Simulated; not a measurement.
# H4SO: from a guess to a relaxed structure, part 3 of 3

Aim: relax a trial structure of H4SO and see where it ends.

DFT PBE+D3(BJ), scalar-relativistic, plane waves, PAW. The steps go on from the part before.

## 6. Final relaxation

The end of the coarse run is made exact in the group found at a tolerance of 0.06 Å and reduced to its primitive cell.

The input, input.yaml:

```yaml
crystal:
  lattice:
    - [2.965255119, 0.0, 0.0]
    - [0.0, 2.965255119, 0.0]
    - [0.0, 0.0, 4.1065565198]
  atoms:
    - { symbol: H, position: [0.0, 0.5, 0.7287290193] }
    - { symbol: H, position: [0.5, 0.0, 0.7287290193] }
    - { symbol: H, position: [0.0, 0.5, 0.2712709807] }
    - { symbol: H, position: [0.5, 0.0, 0.2712709807] }
    - { symbol: S, position: [0.0, 0.0, 0.0] }
    - { symbol: O, position: [0.5, 0.5, 0.5] }
basis:
  ecutwfc: 420
kpoints:
  mp_grid: { grid: [12, 12, 10] }
hamiltonian:
  xc: pbe
  dispersion: d3bj
scf:
  occupations: { method: gaussian, width: 0.1 }
output:
  forces: true
  stress: true
  eigenvalues: true
relax:
  adjacent_minimum: "off"
  f_tol: 0.01
  max_steps: 80
  cell: { stress_tol: 0.05 }
```

Launch:

```sh
dft run input.yaml --threads 1 --pin off --max-ram 2560MiB --backend cpu --events-out ev --progress --plain --runs-dir out
```

What it wrote:

```text
Warning: RAYON_NUM_THREADS=1 ignored (pool sized by the plan → 1); use --threads N
Engine: dft, x86_64-unknown-linux-gnu
Pseudopotentials: kind: paw
Pseudopotential: H, paw, valence charge 1, recommended cutoff 420 eV (normal), H.paw
Pseudopotential: S, paw, valence charge 6, recommended cutoff 420 eV (normal), S.paw
Pseudopotential: O, paw, valence charge 6, recommended cutoff 420 eV (normal), O.paw
Functional definition: PBE
  parameter kappa = 0.804
  parameter beta = 0.06672455060314922
  exchange = pbe_x(kappa = kappa, mu = beta*pi^2/3)
  correlation = pbe_c(beta = beta)
Crystal: 6 atoms, lattice volume = 36.108 Å³
Basis set: ecut = 420 eV, 681 PW (Γ), exchange–correlation on 40×40×60 points (8 copies of the dense FFT grid, shifted against one another)
Bands: 14, of which v1, the nominal top of the filled ones, is band 8 counted from 1 (7 counted from 0)
Symmetry: 16 space group operations
Space group: P4/mmm (ITA 123), of the structure as read, at distance tolerance 3.3e-5 Å
k-points: 168 of 1440
Non-local potential: H, projectors of the file, l = 0: 2, l = 1: 1
Non-local potential: S, projectors of the file, l = 0: 2, l = 1: 2, l = 2: 2
Non-local potential: O, projectors of the file, l = 0: 2, l = 1: 2, l = 2: 1
PAW form: soft (Blöchl's): semilocal exchange-correlation on the pseudo side does not see the compensation charge
PAW one-centre angular grid: H, 110 points (default); XC on 64 Gauss nodes
PAW one-centre angular grid: S, 110 points (default); XC on 64 Gauss nodes
PAW one-centre angular grid: O, 110 points (default); XC on 64 Gauss nodes
Initial density: superposition of atomic densities (neutral atoms: chi_scale 0, normalization atom), corrected by the library's trained network
Initial wavefunctions: pseudopotential atomic-orbital guess
Functional: x = pbe(κ = 0.804, μ = 0.2195149727645171), c = pbe(β = 0.06672455060314922)
SCF iter   1: F=—  HF=-1527.213365 eV  |F-HF|=—  |Δ(HF+E_count)|=         —  Δρ=7.86e-3  dr2=3.69e-2  ethr=1.77e-3  ⟨swp⟩=5.4  Hψ=14120  notcnv=0
preconditioner: auto → none  [metal: Δε(μ)=0.006 eV  Ē_g=13.354 eV  σ=0.100 eV  W_gap=0.03  n_scr=6 (ndim 8)  ℏωp=24.7 eV  f_vac=0.000  D(μ)=1.00/eV (n_scr^D=6)  sad-step TF]
SCF iter   2: F=—  HF=-1527.212369 eV  |F-HF|=—  |Δ(HF+E_count)|=   9.96e-4  Δρ=5.71e-3  dr2=2.24e-2  ethr=2.30e-4  ⟨swp⟩=1.0  Hψ=3696  notcnv=0
SCF iter   3: F=—  HF=-1527.209412 eV  |F-HF|=—  |Δ(HF+E_count)|=   2.96e-3  Δρ=1.63e-3  dr2=1.26e-3  ethr=1.40e-4  ⟨swp⟩=1.6  Hψ=2519  notcnv=0
SCF iter   4: F=—  HF=-1527.209133 eV  |F-HF|=—  |Δ(HF+E_count)|=   2.79e-4  Δρ=4.72e-4  dr2=6.61e-5  ethr=7.86e-6  ⟨swp⟩=2.1  Hψ=3237  notcnv=0
SCF iter   5: F=—  HF=-1527.209208 eV  |F-HF|=—  |Δ(HF+E_count)|=   7.54e-5  Δρ=7.34e-5  dr2=1.76e-6  ethr=4.13e-7  ⟨swp⟩=2.0  Hψ=3366  notcnv=0
SCF iter   6: F=-1527.209208 eV  HF=-1527.209208 eV  |F-HF|=2.47e-8  |Δ(HF+E_count)|=   1.05e-7  Δρ=1.06e-5  dr2=3.45e-8  ethr=6.25e-10  ⟨swp⟩=6.8  Hψ=11713  notcnv=0
SCF 1 converged in 6 iterations: F = -1527.209208 eV  dr2 = 3.45e-8
relax step   1: F+E_penalty+E_count = -1527.20920840 eV  Δ(F+E_penalty+E_count) = +0.000e0 eV  max|allowed force component| = 3.722e-3 eV/Å  Δτ_max = 0.0000 Å  P = +0.043 GPa  Ω = 36.108 Å³  (6 SCF iters, dr2 threshold 1.00e-7 eV, accepted)
Crystal: 6 atoms, lattice volume = 36.121 Å³
Initial density: handed on by an earlier stage of this run
Initial wavefunctions: those handed on with the density
iter 1 solved again at ethr=1.29e-8 eV; its pass at ethr=3.10e-3 eV (dr2=2.07e-6 eV) is discarded
SCF iter   1: F=—  HF=-1527.209189 eV  |F-HF|=—  |Δ(HF+E_count)|=         —  Δρ=1.55e-4  dr2=3.99e-6  ethr=1.29e-8  ⟨swp⟩=3.2  Hψ=15081  notcnv=0
preconditioner: auto → none  [metal: Δε(μ)=0.021 eV  Ē_g=13.365 eV  σ=0.100 eV  W_gap=0.12  n_scr=6 (ndim 8)  ℏωp=24.7 eV  f_vac=0.000  D(μ)=1.01/eV (n_scr^D=6)]
SCF iter   2: F=—  HF=-1527.209238 eV  |F-HF|=—  |Δ(HF+E_count)|=   4.91e-5  Δρ=6.70e-5  dr2=7.04e-7  ethr=1.29e-8  ⟨swp⟩=2.0  Hψ=3614  notcnv=0
iter 3 did not close the SCF: its close was put off for the readings that it lacked (scf_convergence_deferred on its scf_iter line)
SCF iter   3: F=-1527.209238 eV  HF=-1527.209238 eV  |F-HF|=4.84e-9  |Δ(HF+E_count)|=   1.09e-7  Δρ=7.29e-6  dr2=8.29e-9  ethr=4.40e-9  ⟨swp⟩=2.1  Hψ=3697  notcnv=0
iter 4 did not close the SCF: its close was put off for the readings that it lacked (scf_convergence_deferred on its scf_iter line)
SCF iter   4: F=-1527.209238 eV  HF=-1527.209238 eV  |F-HF|=4.73e-11  |Δ(HF+E_count)|=   6.35e-9  Δρ=1.09e-6  dr2=2.90e-10  ethr=5.18e-11  ⟨swp⟩=2.6  Hψ=3767  notcnv=0
iter 5 did not close the SCF: its close was put off for the readings that it lacked (scf_convergence_deferred on its scf_iter line)
SCF iter   5: F=-1527.209238 eV  HF=-1527.209238 eV  |F-HF|=2.27e-13  |Δ(HF+E_count)|=  4.73e-11  Δρ=1.60e-7  dr2=6.13e-12  ethr=1.81e-12  ⟨swp⟩=2.4  Hψ=3553  notcnv=0
SCF iter   6: F=-1527.209238 eV  HF=-1527.209238 eV  |F-HF|=2.27e-13  |Δ(HF+E_count)|=  2.27e-12  Δρ=2.78e-8  dr2=2.03e-13  ethr=1.00e-12  ⟨swp⟩=1.0  Hψ=5376  notcnv=0
SCF 2 converged in 6 iterations: F = -1527.209238 eV  dr2 = 2.03e-13
relax step   2: F+E_penalty+E_count = -1527.20923836 eV  Δ(F+E_penalty+E_count) = -2.997e-5 eV  max|allowed force component| = 6.002e-3 eV/Å  Δτ_max = 0.0004 Å  P = +0.006 GPa  Ω = 36.121 Å³  energy of the carried Pulay correction = -3.503e-5 eV  (6 SCF iters, dr2 threshold 3.77e-8 eV, accepted)
Initial wavefunctions: pseudopotential atomic-orbital guess (no wavefunctions were taken with the density)
iter 1 solved again at ethr=1.47e-6 eV; its pass at ethr=3.10e-3 eV (dr2=2.35e-4 eV) is discarded
SCF iter   1: F=—  HF=-1527.209234 eV  |F-HF|=—  |Δ(HF+E_count)|=         —  Δρ=1.05e-4  dr2=8.85e-8  ethr=1.47e-6  ⟨swp⟩=2.1  Hψ=18816  notcnv=0
eigensolver tolerance schedule: the retry pair's looser diagonalisation over-reported the residual by 2660.54 of it (diagonalisation noise at an unbounded share of the residual, at the tolerance the schedule requests for it); recorded, not acted on — ethr = c·dr2/N_el stays at c = 1.0e-1
SCF iter   2: F=—  HF=-1527.209310 eV  |F-HF|=—  |Δ(HF+E_count)|=   7.64e-5  Δρ=5.27e-5  dr2=2.20e-8  ethr=5.53e-10  ⟨swp⟩=2.3  Hψ=3806  notcnv=0
SCF iter   3: F=—  HF=-1527.209319 eV  |F-HF|=—  |Δ(HF+E_count)|=   9.05e-6  Δρ=2.40e-6  dr2=5.51e-10  ethr=1.38e-10  ⟨swp⟩=2.1  Hψ=3029  notcnv=0
iter 4 did not close the SCF: its close was put off for the readings that it lacked (scf_convergence_deferred on its scf_iter line)
SCF iter   4: F=-1527.209319 eV  HF=-1527.209319 eV  |F-HF|=2.02e-11  |Δ(HF+E_count)|=   1.17e-8  Δρ=5.08e-7  dr2=5.78e-11  ethr=3.45e-12  ⟨swp⟩=1.8  Hψ=3116  notcnv=0
iter 5 did not close the SCF: its close was put off for the readings that it lacked (scf_convergence_deferred on its scf_iter line)
SCF iter   5: F=-1527.209319 eV  HF=-1527.209319 eV  |F-HF|=9.09e-13  |Δ(HF+E_count)|=  1.16e-11  Δρ=1.18e-7  dr2=3.37e-12  ethr=1.00e-12  ⟨swp⟩=1.0  Hψ=2352  notcnv=0
SCF iter   6: F=-1527.209319 eV  HF=-1527.209319 eV  |F-HF|=4.55e-13  |Δ(HF+E_count)|=  6.82e-13  Δρ=2.61e-8  dr2=1.53e-13  ethr=1.00e-12  ⟨swp⟩=2.0  Hψ=6691  notcnv=0
SCF 3 converged in 6 iterations: F = -1527.209319 eV  dr2 = 1.53e-13
relax step   3: F+E_penalty+E_count = -1527.20931940 eV  Δ(F+E_penalty+E_count) = -8.103e-5 eV  max|allowed force component| = 6.011e-3 eV/Å  Δτ_max = 0.0000 Å  P = +0.008 GPa  Ω = 36.121 Å³  stress off target by 3.93e-2 GPa  SCF on the basis re-selected at this cell (its energy is not comparable with the rows above)  (6 SCF iters)
basis re-selected at this cell: Δ(F+E_penalty+E_count) = -8.103e-5 eV, ΔP = +0.002 GPa vs the last step (what re-selecting the basis moved, of the pressure what is left beyond the Pulay correction that the steps carried, after the strain that the cell walked since its last selection, with what the two solves' SCF thresholds leave and, on support functions, any second-order correction that the steps lacked; it is no measure of the basis error at this ecutwfc). This SCF's stress stands 3.93e-2 GPa from its target on what of the cell is left free (relax.cell.stress_tol is 5.00e-2 GPa) and its largest allowed force component is 6.01e-3 eV/Å (relax.f_tol is 1.00e-2 eV/Å): within both
SCF converged after 6 iterations
Free energy (F): -1527.209319 eV
Harris-Foulkes:  -1527.209319 eV  (|F-HF|=4.55e-13)
Internal energy: -1527.204283 eV  (E = F + TS)
E sigma→0 (E₀):  -1527.206801 eV
Entropy (-TS):   -0.005037 eV (-0.839 meV/atom)
Fermi energy:    6.485358 eV
--- Per-component energies (eV) ---
  E_band       = -13.328313
  E_kinetic    = 326.844043
  E_local      = -436.541045  (includes V_loc(G=0)·N_el)
  E_nonlocal   = 81.625406
  E_hartree    = 140.514053
  E_xc         = -204.441106
  E_vxc        = -225.387231  (∫ρ·V_xc dr)
  E_paw        = -758.500928  (= ΣΔE_a)
  E_vpaw       = -40.896819  (= ΣTr[D̂ρ^β])
  E_aug_tail   = -0.000769  (compensation charges beyond the density's cutoff)
  E_ewald      = -675.859931
  E_disp       = -0.844007  (pairwise vdW)
  E_smearing   = -0.005037  (= −TS)
  E_closure    = -0.000000  (closes the sum)
  Σ components = -1527.209319   (vs F -1527.209319, Δ=0.00e0)
--- Forces (eV/Å), atoms counted from 1 ---
  atom   1  H      0.00000000     0.00000000     0.00601114
  atom   2  H      0.00000000     0.00000000     0.00601114
  atom   3  H      0.00000000     0.00000000    -0.00601114
  atom   4  H      0.00000000     0.00000000    -0.00601114
  atom   5  S      0.00000000    -0.00000000     0.00000000
  atom   6  O     -0.00000000     0.00000000     0.00000000
  max |Σ_I F_I| component: 3.63e-29 eV/Å
--- Stress (GPa, compression-positive) ---
        0.031067       0.000000       0.000000
        0.000000       0.031067       0.000000
        0.000000       0.000000      -0.039334
  P = ⅓ Tr σ = 0.0076 GPa (0.076 kbar)
--- Band table (eV; the first three rows and the last of 168) ---
  k-point 0: bands = ["-12.8454", "-8.0789", "-2.4421", "3.5170", "3.5170", "4.8503", "5.8780", "6.5060", "6.5060", "7.8550", "10.0394", "12.5811", "16.7145", "17.8247"]
  k-point 1: bands = ["-12.8035", "-8.2208", "-2.2661", "3.5510", "3.5510", "4.9246", "5.4121", "6.4460", "6.4460", "8.3990", "9.7905", "12.6901", "16.5813", "17.8620"]
  k-point 2: bands = ["-12.6858", "-8.5768", "-1.8078", "3.6469", "3.6469", "4.5788", "5.1451", "6.2835", "6.2835", "9.1670", "9.4754", "12.9979", "16.1989", "17.9602"]
  k-point 167: bands = ["-10.8895", "-5.3728", "-1.0786", "-1.0786", "-0.6449", "-0.6449", "2.9270", "3.2731", "9.6320", "9.6320", "12.4518", "14.3457", "14.3457", "18.6628"]
--- Relaxed structure (2 steps of the walk, 2 accepted, 1 SCFs on fresh bases) ---
  F+E_penalty+E_count = -1527.20931940 eV   max|allowed force component| = 6.011e-3 eV/Å   (the final SCF, on the basis selected at the relaxed cell)
  cell:  # Å, volume = 36.1210 Å³
    - [2.968029984818389, -4.3195839043358283e-35, 0.0]
    - [-4.3195839043358283e-35, 2.968029984818389, 0.0]
    - [0.0, 0.0, 4.100372605279176]
  atoms:
    - { symbol: H, position: [7.611315259578487e-37, 0.49999999999999994, 0.728820857293849] }
    - { symbol: H, position: [0.49999999999999994, -3.80565762978925e-37, 0.728820857293849] }
    - { symbol: H, position: [7.611315259578487e-37, 0.49999999999999994, 0.2711791427061509] }
    - { symbol: H, position: [0.49999999999999994, -3.80565762978925e-37, 0.2711791427061509] }
    - { symbol: S, position: [1.6998604079725285e-35, 1.649118306242005e-36, -4.400289176823943e-21] }
    - { symbol: O, position: [0.49999999999999994, 0.49999999999999994, 0.4999999999999999] }
```

It took 33 s on 1 thread of Intel Xeon at 2.50GHz (Skylake/Cascade Lake), shared host; peak memory 0.4 GiB.

Relaxation path:

| step | energy from step 1 (eV/cell) | largest force component (eV/Å) | pressure (GPa) | volume (Å³) |
| --- | --- | --- | --- | --- |
| 1 | 0.0000 | 0.0037 | 0.04 | 36.11 |
| 2 | 0.0000 | 0.0060 | 0.01 | 36.12 |
| 3 | -0.0001 | 0.0060 | 0.01 | 36.12 |

Step 1 is the start. Step 3 repeats the geometry before it on a plane-wave basis chosen anew for that cell, so its energy need not be comparable with the rows above.

|  | before | after | change |
| --- | --- | --- | --- |
| a (Å) | 2.965 | 2.968 | +0.1 % |
| b (Å) | 2.965 | 2.968 | +0.1 % |
| c (Å) | 4.107 | 4.100 | -0.2 % |
| volume (Å³/atom) | 6.02 | 6.02 | 0.0 % |
| shortest distance (Å) | 1.755 | 1.756 | 0.0 % |
| space group (0.01 Å) | P4/mmm | P4/mmm | same |

Forces and stress were held to the start's 16 operations: a distortion of lower symmetry was not tested.

## 7. Outcome

The summary covers parts 1 to 3. Changes of volume or cell count from the first structure of part 1.

| quantity | value |
| --- | --- |
| symmetry at the end (tolerance 0.05 Å) | space group P4/mmm (No. 123) |
| conventional cell | a = 2.968 Å, b = 2.968 Å, c = 4.100 Å, α = 90.00°, β = 90.00°, γ = 90.00° |
| volume | 6.02 Å³/atom |
| energy over the elements (uncorrected; H, N, O, F and Cl as molecules) | +0.59 eV/atom |
| gap on the mesh | none (metal) |

**Reading.** The space group P4/mmm (No. 123) is kept, and the volume per atom shrinks by 29.9 % from the first guess. The formation energy is positive, so the separate elements lie lower. No finished test with a distortion of lower symmetry is shown, so the end may be a saddle point. Some metallic runs here have no spin polarisation while others do; where cell and settings agree, the difference is what magnetism gains. Other magnetic orders were not searched.
